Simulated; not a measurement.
# ZrC: response to strain

Aim: deform ZrC (equal xx and yy strain of -1 %) and compute stress, forces and field gradients with LAPW, PAW and all-electron datasets made for the crystal.

Method: DFT PBEsol, scalar-relativistic.

### Step 1. The structure to begin with

The structure is cubic, space group Fm-3m (No. 225). Conventional cell: a = 4.700 Å, b = 4.700 Å, c = 4.700 Å, α = 90.00°, β = 90.00°, γ = 90.00°. Around Zr (site symmetry m-3m) lie 6 C at 2.35 Å. C (site symmetry m-3m) has 6 Zr at 2.35 Å as nearest neighbours.

Structure file:

```
Zr C
1.0
     0.00000    2.35021    2.35021
     2.35021    0.00000    2.35021
     2.35021    2.35021    0.00000
Zr C
1 1
Direct
  0.50000 0.50000 0.50000
  0.00000 0.00000 0.00000
```

Atoms are numbered in the order of the input: Zr1, C2.

### Step 2. The deformed structure

Space group Fm-3m before, I4/mmm after.

### Step 3. Full-potential LAPW

The input, input.yaml:

```yaml
crystal:
  lattice:
    - [0.0, 2.3267079, 2.35021]
    - [2.3267079, 0.0, 2.35021]
    - [2.3267079, 2.3267079, 0.0]
  atoms:
    - { symbol: Zr, position: [0.5, 0.5, 0.5] }
    - { symbol: C, position: [0.0, 0.0, 0.0] }
kpoints:
  mp_grid: { grid: [15, 15, 15] }
  band_path:
    path:
      - [0.0, 0.0, 0.0]
      - [0.0, 0.5, 0.5]
      - [0.25, 0.75, 0.5]
      - [0.0, 0.5, 0.0]
      - [0.0, 0.0, 0.0]
      - [0.5, 0.5, 0.0]
      - [0.3725125, 0.6274875, 0.0]
      - [-0.3725125, 0.3725125, 0.0]
      - [0.0, 0.0, 0.0]
    npoints: 5
scf:
  occupations: { method: fermi_dirac, width: 0.05 }
hamiltonian:
  xc: pbesol
  pseudopotentials: { kind: all_electron, lapw: { basis_error: 0.00025 } }
output:
  forces: true
  stress: true
  eigenvalues: true
```

Command:

```bash
> dft run input.yaml --threads 1 --pin off --max-ram 3072MiB --backend cpu --events-out ev --progress --plain --runs-dir out
```

What it wrote, cut to the lines that bear on the results:

```text
LAPW: plane waves up to 8.937 Å⁻¹, error target 2.5e-4 eV per atom; small_component_spin mean_spin; C in spheres of 1.042 Å, 6 of its electrons in bands, Dirac shells []; Zr in spheres of 1.285 Å, 30 of its electrons in bands, Dirac shells []
[...]
Pseudopotentials: kind: all_electron
Pseudopotential: Zr, LAPW, valence charge 30, Koelling and Harmon's equation, gaussian nucleus
Pseudopotential: C, LAPW, valence charge 6, Koelling and Harmon's equation, gaussian nucleus
Functional definition: PBEsol
[...]
Crystal: 2 atoms, lattice volume = 25.446 Å³
Basis set: ecut = 304.2768544741572 eV, 315 PW (Γ), exchange–correlation at level 2
Bands: 22, of which v1, the nominal top of the filled ones, is band 18 counted from 1 (17 counted from 0)
Symmetry: 16 space group operations
Space group: I4/mmm (ITA 139), of the structure as read, at distance tolerance 2.9e-5 Å
k-points: 288 of 3375
[...]
SCF iter   1: F=—  HF=-98908.152663 eV  |F-HF|=—  |Δ(HF+E_count)|=         —  Δρ=1.19e-1  dr2=5.15e0  ethr=1.43e-2  ⟨swp⟩=2.0  Hψ=42469  notcnv=0
[...]
the basis was enlarged: its passes take 262.6 KiB over the memory plan, 1 of 1 planned eigensolver slots
[...]
SCF iter  10: F=-98906.393349 eV  HF=-98906.393349 eV  |F-HF|=4.71e-9  |Δ(HF+E_count)|=   5.77e-8  Δρ=4.39e-6  dr2=5.60e-9  ethr=5.15e-10  ⟨swp⟩=2.0  Hψ=19617  notcnv=0
[...]
NSCF: frozen V_eff on 41 k-points
SCF converged after 10 iterations
Free energy (F): -98906.393349 eV
[...]
E sigma→0 (E₀):  -98906.392132 eV
Entropy (-TS):   -0.002434 eV (-1.217 meV/atom)
Fermi energy:    16.760426 eV
[...]
--- Forces (eV/Å), atoms counted from 1 ---
  atom   1  Zr     0.00000000     0.00000000    -0.00000000
  atom   2  C     -0.00000000     0.00000000     0.00000000
[...]
--- Stress (GPa, compression-positive) ---
        1.360028       0.000000       0.000000
        0.000000       1.360028       0.000000
        0.000000       0.000000      -2.491532
  P = ⅓ Tr σ = 0.0762 GPa (0.762 kbar)
--- Band table (eV; the first three rows and the last of 288) ---
  k-point 0: bands = ["-380.4368", "-293.5687", "-293.5640", "-293.5640", "-246.4885", "-151.0031", "-151.0031", "-150.9996", "-150.9910", "-150.9864", "-31.1243", "-8.8563", "-8.8502", "-8.8502", "5.4134", "17.6888", "17.7435", "17.7435", "17.7653", "17.8679", "17.8679", "19.5662"]
[...]
```

It took 59 s on 1 thread of Arm Neoverse V1, shared host; peak memory 0.77 GiB.

In short: pressure 0.08 GPa; no gap.

### Step 4. PAW on the default files

The input, input.yaml:

```yaml
crystal:
  lattice:
    - [0.0, 2.3267079, 2.35021]
    - [2.3267079, 0.0, 2.35021]
    - [2.3267079, 2.3267079, 0.0]
  atoms:
    - { symbol: Zr, position: [0.5, 0.5, 0.5] }
    - { symbol: C, position: [0.0, 0.0, 0.0] }
kpoints:
  mp_grid: { grid: [15, 15, 15] }
scf:
  occupations: { method: fermi_dirac, width: 0.05 }
hamiltonian:
  xc: pbesol
  pseudopotentials: { kind: paw }
output:
  forces: true
  stress: true
  eigenvalues: true
  efg: { contact_densities: true }
```

Command:

```bash
> dft run input.yaml --threads 1 --pin off --max-ram 3072MiB --backend cpu --events-out ev --progress --plain --runs-dir out
```

What it wrote, cut to the lines that bear on the results:

```text
Zr: output.efg is read without spin–orbit coupling, which moves field gradients at and beside such atoms by some per cent and up to a factor of two; PAW files take it under magnetization.noncollinear and magnetization.spin_orbit
[...]
Pseudopotentials: kind: paw
Pseudopotential: Zr, paw, valence charge 12, recommended cutoff 420 eV (normal)
Pseudopotential: C, paw, valence charge 4, recommended cutoff 420 eV (normal)
[... 1 set-up line as earlier in the session ...]
[...]
Crystal: 2 atoms, lattice volume = 25.446 Å³
Basis set: ecut = 420 eV, 531 PW (Γ), exchange–correlation on 48×48×48 points (8 copies of the dense FFT grid, shifted against one another)
Bands: 12, of which v1, the nominal top of the filled ones, is band 8 counted from 1 (7 counted from 0)
[... 2 set-up lines as earlier in the session ...]
k-points: 288 of 3375
[...]
Fermi energy:    15.073295 eV
[...]
--- Forces (eV/Å), atoms counted from 1 ---
  atom   1  Zr     0.00000000     0.00000000    -0.00000000
  atom   2  C     -0.00000000     0.00000000    -0.00000000
[...]
--- Stress (GPa, compression-positive) ---
        1.303691       0.000000       0.000000
        0.000000       1.303691       0.000000
        0.000000       0.000000      -2.550773
  P = ⅓ Tr σ = 0.0189 GPa (0.189 kbar)
--- PAW observables at the nuclei: V_zz in 10²¹ V/m², potentials from the cell's mean, atoms counted from 1 ---
  atom   1  Zr V_zz =    +1.514967   η = 0.0000   by run symmetry: allowed
            electrostatic potential = -5930.428923 V   contact ρ = 489712.481110 e/Å³
  atom   2  C  V_zz =    +0.109689   η = 0.0000   by run symmetry: allowed
            electrostatic potential = -423.663422 V   contact ρ = 862.709198 e/Å³
--- Band table (eV; the first three rows and the last of 288) ---
  k-point 0: bands = ["-32.8137", "-10.5448", "-10.5388", "-10.5388", "3.7258", "16.0014", "16.0559", "16.0559", "16.0785", "16.1810", "16.1810", "17.8803"]
[...]
```

It took 6.1 s on 1 thread of Arm Neoverse V1, shared host; peak memory 0.4 GiB.

This run gives: pressure 0.02 GPa; no gap; Vzz Zr1 1.51 (η = 0.00), C2 0.11 (η = 0.00) (10²¹ V/m²).

### Step 5. Datasets made for this crystal

input.yaml, as its differences from that of step 4:

```diff
@@ -14,3 +14,3 @@
   xc: pbesol
-  pseudopotentials: { kind: paw }
+  pseudopotentials: { kind: all_electron, datasets: crystal }
 output:
```

Command:

```bash
> dft run input.yaml --threads 1 --pin off --max-ram 3072MiB --backend cpu --events-out ev --progress --plain --runs-dir out
```

What it wrote, cut to the lines that bear on the results:

```text
[...]
Zr: output.efg is read without spin–orbit coupling, which moves field gradients at and beside such atoms by some per cent and up to a factor of two; PAW files take it under magnetization.noncollinear and magnetization.spin_orbit
[...]
[... 1 set-up line as earlier in the session ...]
Pseudopotential: Zr, paw, valence charge 12, recommended cutoff 300 eV (normal), Koelling and Harmon's equation, gaussian nucleus
Pseudopotential: C, paw, valence charge 4, recommended cutoff 300 eV (normal), Koelling and Harmon's equation, gaussian nucleus
[... 1 set-up line as earlier in the session ...]
[...]
Crystal: 2 atoms, lattice volume = 25.446 Å³
Basis set: ecut = 300 eV, 307 PW (Γ), exchange–correlation on 40×40×40 points (8 copies of the dense FFT grid, shifted against one another)
Bands: 12, of which v1, the nominal top of the filled ones, is band 8 counted from 1 (7 counted from 0)
[... 1 set-up line as earlier in the session ...]
[...]
--- Forces (eV/Å), atoms counted from 1 ---
  atom   1  Zr     0.00000000     0.00000000    -0.00000000
  atom   2  C     -0.00000000     0.00000000     0.00000000
[...]
--- Stress (GPa, compression-positive) ---
        1.359419       0.000000       0.000000
        0.000000       1.359419       0.000000
        0.000000       0.000000      -2.491851
  P = ⅓ Tr σ = 0.0757 GPa (0.757 kbar)
--- PAW observables at the nuclei: V_zz in 10²¹ V/m², potentials from the cell's mean, atoms counted from 1 ---
  atom   1  Zr V_zz =    +1.524553   η = 0.0000   by run symmetry: allowed
            electrostatic potential = -5928.504162 V   contact ρ = 489774.790395 e/Å³
  atom   2  C  V_zz =    +0.108481   η = 0.0000   by run symmetry: allowed
            electrostatic potential = -422.910437 V   contact ρ = 862.855727 e/Å³
--- Band table (eV; the first three rows and the last of 288) ---
  k-point 0: bands = ["-31.1243", "-8.8562", "-8.8501", "-8.8501", "5.4133", "17.6887", "17.7434", "17.7434", "17.7653", "17.8679"]
[...]
```

Run time: 17 s. Hardware: 1 thread of Arm Neoverse V1, shared host; peak memory 0.58 GiB.

In short: pressure 0.08 GPa; no gap; Vzz Zr1 1.52 (η = 0.00), C2 0.11 (η = 0.00) (10²¹ V/m²).

### Step 6. Stress and forces compared

Stress (GPa, compression positive):

```csv
method,xx,yy,zz,yz,xz,xy
LAPW,1.36,1.36,-2.49,0.00,0.00,0.00
PAW,1.30,1.30,-2.55,0.00,0.00,0.00
crystal datasets,1.36,1.36,-2.49,0.00,0.00,0.00
```

```
          method  pressure (GPa)  Vzz Zr1 (10²¹ V/m²)  Vzz C2 (10²¹ V/m²)  SCF cycles, all passes
            LAPW            0.08                    –                   –                      10
             PAW            0.02                 1.51                0.11                       6
crystal datasets            0.08                 1.52                0.11                       8
```

### Step 7. What came out

| quantity | value |
| --- | --- |
| pressure | LAPW 0.08, PAW 0.02, crystal datasets 0.08 GPa |
| largest shear or deviatoric stress (LAPW) | 2.57 GPa |

What this shows: The largest part of the stress beyond the pressure is 2.57 GPa in size, in the zz component; the atoms are carried along and not relaxed. No run of the undeformed cell stands beside it, so the pressure holds what the given cell had before the change. PAW: stress within 0.06 GPa of LAPW. Crystal datasets: stress within 0.01 GPa of LAPW.
